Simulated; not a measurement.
# LiZr10O20: the cost of one run

Computed with an electronic-structure code (DFT PBE, scalar-relativistic, plane waves, PAW, unless a step's input says otherwise).

2 further runs of the same task are left out: 2 set aside as unsound or not needed.

## (1) The starting structure

It takes space group I4_1/amd (No. 141, tetragonal). Conventional cell: a = 4.031 Å, b = 4.031 Å, c = 10.760 Å, α = 90.00°, β = 90.00°, γ = 90.00°. Zr (site symmetry -4m2) is surrounded by 6 O at 2.08 to 2.16 Å. Around O (site symmetry 2mm) lie 3 Zr at 2.08 to 2.16 Å.

As a file:

```xyz
6
Lattice="-2.0156 2.0156 5.3802 2.0156 -2.0156 5.3802 2.0156 2.0156 -5.3802" Properties=species:S:1:pos:R:3 pbc="T T T"
Zr    0.0000    0.0000    0.0000
Zr    0.0000    2.0156    2.6901
O     0.0000    0.0000    8.5956
O     0.0000    0.0000    2.1648
O     0.0000    2.0156    4.8549
O     0.0000    2.0156    0.5253
```

It goes back to an entry of the Materials Project, which need not be the stable form.

This cell was relaxed beforehand with the same method: volume 14.57 Å³/atom, gap on the mesh 3.91 eV.

The host's static dielectric tensor, from an earlier linear-response run, has a mean of 17.03.

The perfect supercell (rows -1 1 -1; -1 -2 -2; 0 1 2 in vectors of this cell) was computed beforehand with the same settings: E(σ→0) = -53240.1112 eV for 30 atoms, gap 4.08 eV on its own mesh.

## (2) Setting up the defect

The extra atom is put at (0.100, 0.650, 0.950) of the supercell, the middle of a void of radius 2.08 Å. A small random displacement (spread 0.06 Å) lets the symmetry of the site break. Its neighbours are 4 O at 2.08 Å.

## (3) Charge state 0

The input, input.yaml:

```yaml
crystal:
  lattice:
    - [2.0155992975, -6.0467978926, 5.3802048142]
    - [-6.0467978926, -2.0155992975, -5.3802048142]
    - [6.0467978926, 2.0155992975, -5.3802048142]
  atoms:
    - { symbol: Zr, position: [0.2, 0.8, 0.4] }
    - { symbol: Zr, position: [0.6, 0.4, 0.2] }
    - { symbol: Zr, position: [0.4, 0.6, 0.8] }
    - { symbol: Zr, position: [0.8, 0.2, 0.6] }
    - { symbol: Zr, position: [1.0, 1.0, 1.0] }
    - { symbol: Zr, position: [0.9, 0.35, 0.05] }
    - { symbol: Zr, position: [0.3, 0.95, 0.85] }
    - { symbol: Zr, position: [0.1, 0.15, 0.45] }
    - { symbol: Zr, position: [0.5, 0.75, 0.25] }
    - { symbol: Zr, position: [0.7, 0.55, 0.65] }
    - { symbol: O, position: [0.0, 0.2011812963, 0.2011812963] }
    - { symbol: O, position: [0.3887059592, 0.7909711622, 0.018002571], spin: 0.2 }
    - { symbol: O, position: [0.2, 0.0011812963, 0.6011812963] }
    - { symbol: O, position: [0.6, 0.6011812963, 0.4011812963] }
    - { symbol: O, position: [0.7826359575, 0.3970781271, 0.7877162336], spin: 0.2 }
    - { symbol: O, position: [0.2031942408, 0.5895248244, 0.2053365932], spin: 0.2 }
    - { symbol: O, position: [0.6, 0.1988187037, 0.9988187037] }
    - { symbol: O, position: [0.4, 0.3988187037, 0.5988187037] }
    - { symbol: O, position: [0.8, 0.9988187037, 0.3988187037] }
    - { symbol: O, position: [0.998044794, 0.7849214557, 0.8076268598], spin: 0.2 }
    - { symbol: O, position: [0.9, 0.1488187037, 0.8488187037] }
    - { symbol: O, position: [0.3, 0.7488187037, 0.6488187037] }
    - { symbol: O, position: [0.1, 0.9488187037, 0.2488187037] }
    - { symbol: O, position: [0.5, 0.5488187037, 0.0488187037] }
    - { symbol: O, position: [0.7, 0.3488187037, 0.4488187037] }
    - { symbol: O, position: [0.9, 0.5511812963, 0.2511812963] }
    - { symbol: O, position: [0.3, 0.1511812963, 0.0511812963] }
    - { symbol: O, position: [0.1, 0.3511812963, 0.6511812963] }
    - { symbol: O, position: [0.5, 0.9511812963, 0.4511812963] }
    - { symbol: O, position: [0.7, 0.7511812963, 0.8511812963] }
    - { symbol: Li, position: [0.0787063883, 0.647285201, 0.9339192163], spin: 0.2 }
  host:
    lattice:
      - [-2.0155992975, 2.0155992975, 5.3802048142]
      - [2.0155992975, -2.0155992975, 5.3802048142]
      - [2.0155992975, 2.0155992975, -5.3802048142]
    atoms:
      - { symbol: Zr, position: [0.0, 0.0, 0.0] }
      - { symbol: Zr, position: [0.75, 0.25, 0.5] }
      - { symbol: O, position: [0.7988187037, 0.7988187037, 0.0] }
      - { symbol: O, position: [0.2011812963, 0.2011812963, 0.0] }
      - { symbol: O, position: [0.9511812963, 0.4511812963, 0.5] }
      - { symbol: O, position: [0.5488187037, 0.0488187037, 0.5] }
basis:
  ecutwfc: 420
  xc_grid: 2
kpoints:
  mp_grid: { grid: [2, 2, 2], shift: [0.5, 0.5, 0.5] }
hamiltonian:
  xc: pbe
scf:
  occupations: { method: gaussian, width: 0.01 }
output:
  forces: true
  stress: false
  eigenvalues: true
  populations: true
  charged_corrections:
    defect_position: [0.1, 0.65, 0.95]
    epsilon: [[18.1445, 0.0, 0.0], [0.0, 18.1445, 0.0], [0.0, 0.0, 14.8042]]
  write_density: true
  write_potential: true
  elf: true
  volumetric_format: npy
magnetization:
  spin_polarized: true
relax:
  adjacent_minimum: "off"
  f_tol: 0.025
  max_steps: 45
```

Launch:

```
> dft run input.yaml --threads 4 --pin off --max-ram 10240MiB --backend cpu --events-out ev --progress --plain --runs-dir out
```

**Question.** How long does this run take on 4 threads of AMD EPYC 9R45 (Zen 5), shared host, and how much memory does it need?

About 93 s, with a peak of 1.8 GiB.
